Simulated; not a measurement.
**Taking charge from the 6s level of Dy in fractions**

Aim: follow energy and eigenvalue as charge leaves the 6s level of Dy bit by bit, and test Janak's theorem, Slater's transition state and the straight-line condition.

Method: scalar-relativistic Kohn-Sham, r2SCAN, spin-polarised, spherical densities, finite nucleus; open shells are filled with parallel spins first. Code: a radial shooting solver on a logarithmic mesh, Libxc functionals.

### 1 What is computed

* element: dysprosium (Z = 66)
* charge: 0
* electrons: 66
* configuration: [Xe] 4f10 6s(up 1, down 1)
* nuclear rms radius: 5.2218 fm

A shell typed twice in an input gives spin up, then spin down.

### 2 Start: [Xe] 4f10 6s(up 1, down 1)

Input:

```text
Z 66
configuration [Xe] 4f10 6s1 6s1
relativity scalar-relativistic
functional r2scan,r2scan
spin polarised
nucleus finite rms 5.2218 fm
c 137.035999084
```

### 3 0.1 electron removed from 6s

Input: that of step 2 with these lines changed.

```diff
@@ -1,3 +1,3 @@
 Z 66
-configuration [Xe] 4f10 6s1 6s1
+configuration [Xe] 4f10 6s1 6s0.9
 relativity scalar-relativistic
```

### 4 0.2 electron removed from 6s

Input: that of step 3 with these lines changed.

```diff
@@ -1,3 +1,3 @@
 Z 66
-configuration [Xe] 4f10 6s1 6s0.9
+configuration [Xe] 4f10 6s1 6s0.8
 relativity scalar-relativistic
```

### 5 0.3 electron removed from 6s

Input: that of step 4 with these lines changed.

```diff
@@ -1,3 +1,3 @@
 Z 66
-configuration [Xe] 4f10 6s1 6s0.8
+configuration [Xe] 4f10 6s1 6s0.7
 relativity scalar-relativistic
```

### 6 0.4 electron removed from 6s

Input: that of step 5 with these lines changed.

```diff
@@ -1,3 +1,3 @@
 Z 66
-configuration [Xe] 4f10 6s1 6s0.7
+configuration [Xe] 4f10 6s1 6s0.6
 relativity scalar-relativistic
```

### 7 0.5 electron removed from 6s

Input: that of step 6 with these lines changed.

```diff
@@ -1,3 +1,3 @@
 Z 66
-configuration [Xe] 4f10 6s1 6s0.6
+configuration [Xe] 4f10 6s1 6s0.5
 relativity scalar-relativistic
```

### 8 0.6 electron removed from 6s

Input: that of step 7 with these lines changed.

```diff
@@ -1,3 +1,3 @@
 Z 66
-configuration [Xe] 4f10 6s1 6s0.5
+configuration [Xe] 4f10 6s1 6s0.4
 relativity scalar-relativistic
```

### 9 0.7 electron removed from 6s

Input: that of step 8 with these lines changed.

```diff
@@ -1,3 +1,3 @@
 Z 66
-configuration [Xe] 4f10 6s1 6s0.4
+configuration [Xe] 4f10 6s1 6s0.3
 relativity scalar-relativistic
```

### 10 0.8 electron removed from 6s

Input: that of step 9 with these lines changed.

```diff
@@ -1,3 +1,3 @@
 Z 66
-configuration [Xe] 4f10 6s1 6s0.3
+configuration [Xe] 4f10 6s1 6s0.2
 relativity scalar-relativistic
```

### 11 0.9 electron removed from 6s

Input: that of step 10 with these lines changed.

```diff
@@ -1,3 +1,3 @@
 Z 66
-configuration [Xe] 4f10 6s1 6s0.2
+configuration [Xe] 4f10 6s1 6s0.1
 relativity scalar-relativistic
```

### 12 1 electron removed from 6s

Input: that of step 11 with these lines changed.

```diff
@@ -1,3 +1,3 @@
 Z 66
-configuration [Xe] 4f10 6s1 6s0.1
+configuration [Xe] 4f10 6s1 6s0
 relativity scalar-relativistic
```

**Question.** What will these runs give? Wanted: for each run, removed; E − E(0); eigenvalue; E minus straight line.

The runs gave:

| removed (e) | E − E(0) (eV) | eigenvalue (eV) | E minus straight line (eV) |
| --- | --- | --- | --- |
| 0 | 0.000 | -3.755 | 0.000 |
| 0.1 | 0.396 | -4.164 | -0.175 |
| 0.2 | 0.832 | -4.571 | -0.310 |
| 0.3 | 1.309 | -4.976 | -0.403 |
| 0.4 | 1.827 | -5.375 | -0.457 |
| 0.5 | 2.383 | -5.763 | -0.471 |
| 0.6 | 2.978 | -6.136 | -0.447 |
| 0.7 | 3.609 | -6.487 | -0.387 |
| 0.8 | 4.275 | -6.830 | -0.292 |
| 0.9 | 4.975 | -7.174 | -0.163 |
| 1 | 5.709 | -7.504 | 0.000 |

What this shows: Removing the whole electron costs 5.709 eV, against 3.755 eV from minus the starting eigenvalue. Slater's transition state, half an electron removed, gives 5.763 eV. The trapezoid integral of minus the eigenvalue gives 5.711 eV over the range, against 5.709 eV from the energies (Janak's theorem; approximate here, since the scalar-relativistic density holds large components alone). The eigenvalue moves by 3.75 eV per electron. E bends below the straight line by 0.47 eV at 0.5 electron removed. NIST lists 5.939 eV (measured) for the ionisation energy of Dy.

**Sources of the measured values.**

NIST reports: ionisation energy of Dy 5.93906 eV.

Run times: 11 timed runs behind this needed 0.31 to 0.35 s of wall time each (median 0.31 s), on one thread (processor not recorded).
